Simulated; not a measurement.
# C2H5AlBF: one molecule under many settings, part 2 of 2

Gaussian basis; the settings change from run to run. Earlier steps stand in the parts before.

## Step 7: B3LYP/6-31G*

Set apart from the defaults: multiplicity 3, atoms shaken by 0.03 Å, D4 dispersion.

Contents of in.yaml:

```yaml
crystal:
  periodic: [false, false, false]
  atoms:
    - {symbol: B, position_ang: [-1.538502, -0.615628, -0.399241]}
    - {symbol: C, position_ang: [-0.057397, -0.129964, 0.034526]}
    - {symbol: C, position_ang: [0.647194, -1.011882, 0.806390]}
    - {symbol: Al, position_ang: [0.808146, 1.522951, -0.414631]}
    - {symbol: F, position_ang: [0.035370, 2.631227, -1.259207]}
    - {symbol: H, position_ang: [-2.152487, 0.089122, -1.052886]}
    - {symbol: H, position_ang: [-1.850922, -1.652544, -0.064726]}
    - {symbol: H, position_ang: [1.676970, -0.836015, 1.137876]}
    - {symbol: H, position_ang: [0.269729, -1.949338, 1.077928]}
    - {symbol: H, position_ang: [2.291728, 1.907138, 0.065837]}
basis:
  gaussian: {orbitals: "6-31G*"}
magnetization: {spin_polarized: true, initial_magnetization: 2}
hamiltonian: {xc: {name: B3LYP}, dispersion: d4}
output: {forces: true}
```

The run is started by

```console
$ dft run in.yaml --threads 2 --pin off --events-out ev --progress --plain --max-ram 4352MiB
```

Log (excerpt; [...] marks lines left out):

```text
Functional definition: B3LYP
  name "B3LYP"
  cite "Stephens, Devlin, Chabalowski & Frisch, J. Phys. Chem. 98, 11623 (1994) doi:10.1021/j100096a001"
  cite "Becke, Phys. Rev. A 38, 3098 (1988) doi:10.1103/PhysRevA.38.3098"
  cite "Lee, Yang & Parr, Phys. Rev. B 37, 785 (1988) doi:10.1103/PhysRevB.37.785"
  cite "Vosko, Wilk & Nusair, Can. J. Phys. 58, 1200 (1980) doi:10.1139/p80-159"
[...]
878 factors; integrals over basis functions are off by at most 6.9e-4 eV
[...]
mean field -12142.63271242 eV, -446.2335216092 hartree, gradient 2.9e-6 eV, S^2 2.004646; 2 other end points of the search recorded, 0 dependent functions left out
[...]
reference -12142.63298476 eV, -446.2335316176 hartree; 23, 21 occupied and 66, 68 virtual orbitals, 878 factors
Total energy: -12142.94182768 eV, -446.2448813856 hartree
Atom 0 at    -1.538502    -0.615628    -0.399241 Å, force     2.578539     1.964892     0.419150 eV/Å
Atom 1 at    -0.057397    -0.129964     0.034526 Å, force    -4.659260     2.401142    -3.357807 eV/Å
Atom 2 at     0.647194    -1.011882     0.806390 Å, force     4.480544    -2.655560     3.467288 eV/Å
Atom 3 at     0.808146     1.522951    -0.414631 Å, force     1.413455    -0.721258     0.713158 eV/Å
Atom 4 at     0.035370     2.631227    -1.259207 Å, force    -1.155679     1.583272    -1.231073 eV/Å
Atom 5 at    -2.152487     0.089122    -1.052886 Å, force    -1.033326     0.765109    -0.808299 eV/Å
Atom 6 at    -1.850922    -1.652544    -0.064726 Å, force    -0.610003    -1.644687     0.412854 eV/Å
Atom 7 at     1.676970    -0.836015     1.137876 Å, force    -0.179762     0.080340     0.140682 eV/Å
Atom 8 at     0.269729    -1.949338     1.077928 Å, force    -0.573668    -1.593126     0.255334 eV/Å
Atom 9 at     2.291728     1.907138     0.065837 Å, force    -0.260839    -0.180123    -0.011287 eV/Å
Dipole moment:     0.310753    -0.265486     0.256544 e Å
```

Run time: 4.2 s. Hardware: 2 threads of INTEL XEON PLATINUM 8581C at 2.10GHz, shared host; peak memory 0.25 GiB.

Largest force 6.257 eV/Å, dipole 2.32 D, ⟨S²⟩ 2.005.

## Step 8: BHLYP/def2-TZVPP

Options: charge +1, multiplicity 2, restricted open-shell orbitals, density fitting with def2-universal-jkfit, D4 dispersion, relativity set to scalar, high accuracy.

Contents of in.yaml:

```yaml
crystal:
  periodic: [false, false, false]
  atoms:
    - {symbol: B, position_ang: [-1.479865, -0.591596, -0.379146]}
    - {symbol: C, position_ang: [-0.059936, -0.148106, 0.039454]}
    - {symbol: C, position_ang: [0.653743, -1.009686, 0.792629]}
    - {symbol: Al, position_ang: [0.815185, 1.524567, -0.399418]}
    - {symbol: F, position_ang: [0.035261, 2.657756, -1.310954]}
    - {symbol: H, position_ang: [-2.196176, 0.102501, -1.041097]}
    - {symbol: H, position_ang: [-1.878400, -1.669186, -0.027487]}
    - {symbol: H, position_ang: [1.665520, -0.803492, 1.147564]}
    - {symbol: H, position_ang: [0.248200, -1.977454, 1.092457]}
    - {symbol: H, position_ang: [2.279468, 1.863596, 0.088799]}
basis:
  gaussian: {orbitals: def2-TZVPP, fitting: {mean_field: def2-universal-jkfit}}
total_charge: 1
magnetization: {spin_polarized: false, initial_magnetization: 1}
hamiltonian: {xc: {name: BHLYP}, dispersion: d4, pseudopotentials: {relativity: scalar}}
accuracy: high
output: {forces: true}
```

The command is unchanged.

Log (excerpt; [...] marks lines left out):

```text
Functional definition: BHLYP
  name "BHLYP"
  cite "Becke, J. Chem. Phys. 98, 1372 (1993) doi:10.1063/1.464304"
  cite "Becke, Phys. Rev. A 38, 3098 (1988) doi:10.1103/PhysRevA.38.3098"
  cite "Lee, Yang & Parr, Phys. Rev. B 37, 785 (1988) doi:10.1103/PhysRevB.37.785"
[...]
520 factors; integrals over basis functions are off by at most 1.6e0 eV
[...]
mean field -12150.07960949 eV, -446.5071900292 hartree, gradient 2.1e-8 eV, S^2 0.750000; 4 other end points of the search recorded, 0 dependent functions left out
[...]
reference -12150.07964144 eV, -446.5071912033 hartree; 22, 21 occupied and 214, 215 virtual orbitals, 520 factors
Total energy: -12150.29125860 eV, -446.5149679902 hartree
Relativity: scalar
Atom 0 at    -1.479865    -0.591596    -0.379146 Å, force    -1.709232     1.742149    -1.613701 eV/Å
Atom 1 at    -0.059936    -0.148106     0.039454 Å, force     0.361565    -4.489284     2.392845 eV/Å
Atom 2 at     0.653743    -1.009686     0.792629 Å, force     0.541215     1.475883    -0.488131 eV/Å
Atom 3 at     0.815185     1.524567    -0.399418 Å, force    -0.000183     3.028371    -1.515051 eV/Å
Atom 4 at     0.035261     2.657756    -1.310954 Å, force     0.426178    -1.240331     0.806325 eV/Å
Atom 5 at    -2.196176     0.102501    -1.041097 Å, force     0.313775    -0.380224     0.326627 eV/Å
Atom 6 at    -1.878400    -1.669186    -0.027487 Å, force     0.673209     0.196406     0.199999 eV/Å
Atom 7 at     1.665520    -0.803492     1.147564 Å, force    -0.333962    -0.177364    -0.050385 eV/Å
Atom 8 at     0.248200    -1.977454     1.092457 Å, force     0.012753     0.361013    -0.189178 eV/Å
Atom 9 at     2.279468     1.863596     0.088799 Å, force    -0.285318    -0.516617     0.130651 eV/Å
Dipole moment:     0.310008    -0.999241     0.635917 e Å
```

Wall time 15 s (2 threads of INTEL XEON PLATINUM 8581C at 2.10GHz, shared host); peak memory 0.65 GiB.

Largest force 5.100 eV/Å.

## Step 9: BLYP/def2-SVP

Options: charge +1, multiplicity 2, a point charge of 2.00 e beside it.

in.yaml, as its differences from that of step 8:

```diff
@@ -14,7 +14,5 @@
 basis:
-  gaussian: {orbitals: def2-TZVPP, fitting: {mean_field: def2-universal-jkfit}}
+  gaussian: {orbitals: def2-SVP, point_charges: [{charge: 2.00, position_ang: [7.261, -0.539, -0.684]}]}
 total_charge: 1
-magnetization: {spin_polarized: false, initial_magnetization: 1}
-hamiltonian: {xc: {name: BHLYP}, dispersion: d4, pseudopotentials: {relativity: scalar}}
-accuracy: high
-output: {forces: true}
+magnetization: {spin_polarized: true, initial_magnetization: 1}
+hamiltonian: {xc: {name: BLYP}}
```

The command is unchanged.

Log:

```text
Functional definition: BLYP
  name "BLYP"
  cite "Becke, Phys. Rev. A 38, 3098 (1988) doi:10.1103/PhysRevA.38.3098"
  cite "Lee, Yang & Parr, Phys. Rev. B 37, 785 (1988) doi:10.1103/PhysRevB.37.785"
  parameter beta = 0.0042
  parameter a = 0.04918
  parameter b = 0.132
  parameter c = 0.2533
  parameter d = 0.349
  exchange = b88_x(beta = beta)
  correlation = lyp_c(a = a, b = b, c = c, d = d)
1101 factors; their error is unknown
mean field evaluation 1: about -12102.4978 eV, gradient 6.7e1 eV
mean field evaluation 2: about -11947.7884 eV, gradient 1.8e2 eV
mean field evaluation 4: about -12110.8955 eV, gradient 5.2e1 eV
mean field evaluation 8: about -12124.4896 eV, gradient 2.1e0 eV
mean field evaluation 16: about -12124.4627 eV, gradient 9.1e-3 eV
mean field evaluation 32: about -12122.0991 eV, gradient 4.6e0 eV
mean field -12124.46271859 eV, -445.5657866522 hartree, gradient 3.1e-5 eV, S^2 0.753435; 4 other end points of the search recorded, 0 dependent functions left out
reference -12124.46307613 eV, -445.5657997916 hartree; 22, 21 occupied and 77, 78 virtual orbitals, 1101 factors
Total energy: -12124.46307613 eV, -445.5657997916 hartree
```

Wall time 2.1 s (2 threads of INTEL XEON PLATINUM 8581C at 2.10GHz, shared host).

⟨S²⟩ 0.753.

## Step 10: B2PLYP/ANO-RCC-VTZP

in.yaml, as its differences from that of step 9:

```diff
@@ -14,5 +14,4 @@
 basis:
-  gaussian: {orbitals: def2-SVP, point_charges: [{charge: 2.00, position_ang: [7.261, -0.539, -0.684]}]}
-total_charge: 1
-magnetization: {spin_polarized: true, initial_magnetization: 1}
-hamiltonian: {xc: {name: BLYP}}
+  gaussian: {orbitals: ANO-RCC-VTZP}
+hamiltonian: {xc: {name: B2PLYP}}
+output: {forces: true}
```

Launched as before.

Log (excerpt; [...] marks lines left out):

```text
Functional definition: B2PLYP
  name "B2PLYP"
  cite "Grimme, J. Chem. Phys. 124, 034108 (2006) doi:10.1063/1.2148954"
  cite "Becke, Phys. Rev. A 38, 3098 (1988) doi:10.1103/PhysRevA.38.3098"
  cite "Lee, Yang & Parr, Phys. Rev. B 37, 785 (1988) doi:10.1103/PhysRevB.37.785"
[...]
1348 factors; integrals over basis functions are off by at most 9.3e-4 eV
[...]
mean field -12150.54643266 eV, -446.5243454641 hartree, gradient 9.1e-7 eV, S^2 0.000000; 0 other end points of the search recorded, 0 dependent functions left out
9 core orbitals not correlated: weight in the atoms' cores, before any rotation towards them, 1.000 or more for the frozen orbitals, at most 0.000 for the correlated occupied ones
reference -12150.54663757 eV, -446.5243529945 hartree; 13, 13 occupied and 202, 202 virtual orbitals, 1348 factors
second order -24.66207149 eV of doubles, -0.00000000 eV of singles
[...]
Relativity: scalar
Atom 0 at    -1.479865    -0.591596    -0.379146 Å, force    -0.197558    -0.068304    -0.052548 eV/Å
Atom 1 at    -0.059936    -0.148106     0.039454 Å, force    -0.101054     0.157922    -0.125503 eV/Å
Atom 2 at     0.653743    -1.009686     0.792629 Å, force     0.204419    -0.264313     0.222544 eV/Å
Atom 3 at     0.815185     1.524567    -0.399418 Å, force     0.318420    -0.171104     0.230275 eV/Å
Atom 4 at     0.035261     2.657756    -1.310954 Å, force    -0.170331     0.245022    -0.198930 eV/Å
Atom 5 at    -2.196176     0.102501    -1.041097 Å, force     0.099243    -0.098769     0.091931 eV/Å
Atom 6 at    -1.878400    -1.669186    -0.027487 Å, force     0.046491     0.147761    -0.052370 eV/Å
Atom 7 at     1.665520    -0.803492     1.147564 Å, force    -0.131498    -0.034747    -0.041907 eV/Å
Atom 8 at     0.248200    -1.977454     1.092457 Å, force     0.062102     0.116087    -0.029147 eV/Å
Atom 9 at     2.279468     1.863596     0.088799 Å, force    -0.130234    -0.029554    -0.044345 eV/Å
Dipole moment:     0.260147    -0.345833     0.288483 e Å
```

Run time: 28 s. Hardware: 2 threads of INTEL XEON PLATINUM 8581C at 2.10GHz, shared host; peak memory 0.85 GiB.

Largest force 0.429 eV/Å, dipole 2.50 D.

## Step 11: All runs side by side

| level | charge | multiplicity | geometry | functions | energy (eV) | time |
| --- | --- | --- | --- | --- | --- | --- |
| PBEsol/x2c-TZVPPall | 0 | 1 | shaken, point charge | 236 | -12117.760 | 2.5 s |
| revPBE/STO-3G | 0 | 1 | relaxed | 34 | -11989.731 | 0.55 s |
| r2SCAN0/STO-3G | 0 | 1 | relaxed | 34 | -12000.472 | 0.7 s |
| PBE0-DH/def2-TZVPP | 0 | 1 | shaken | 236 | -12130.172 | 12 s |
| B97M-V/def2-SVP | 0 | 1 | relaxed | 99 | -12137.355 | 21 s |
| B3LYP/6-31G* | 0 | 3 | shaken | 89 | -12142.942 | 4.2 s |
| BHLYP/def2-TZVPP | 1 | 2 | relaxed | 236 | -12150.291 | 15 s |
| BLYP/def2-SVP | 1 | 2 | relaxed, point charge | 99 | -12124.463 | 2.1 s |
| B2PLYP/ANO-RCC-VTZP | 0 | 1 | relaxed | 224 | -12157.205 | 28 s |

## Step 12: Summary of results

This closing draws on all 2 parts.

| quantity | value |
| --- | --- |
| runs | 9 |
| quickest | revPBE/STO-3G, 0.55 s |
| slowest | B2PLYP/ANO-RCC-VTZP, 28 s |
| spread of total energies, same state and geometry | 167.5 eV |
| dipole, same state and geometry | 1.26 to 2.50 D |

B2PLYP/ANO-RCC-VTZP took 51 times as long as revPBE/STO-3G. The jobs differ in tasks and options as well as level. The totals spread over 167 eV; they can't be compared across methods or bases. Some of these runs are scalar-relativistic and others not, which shifts the totals of all-electron atoms past neon by eV; core potentials, where a basis has them, take the core out of the total altogether. At the PBE0-D4/def2-TZVP geometry and in the same state, runs without warnings or point charges leave forces up to 1.65 eV/Å (revPBE/STO-3G), against 35.4 eV/Å where the atoms were moved. At that geometry and state the dipole changes by 99 % between the lowest and highest value.

Hardware for the timed runs behind this: 2 threads of Intel Xeon Platinum 8581C. The machines were shared with other jobs. The program was a development build.
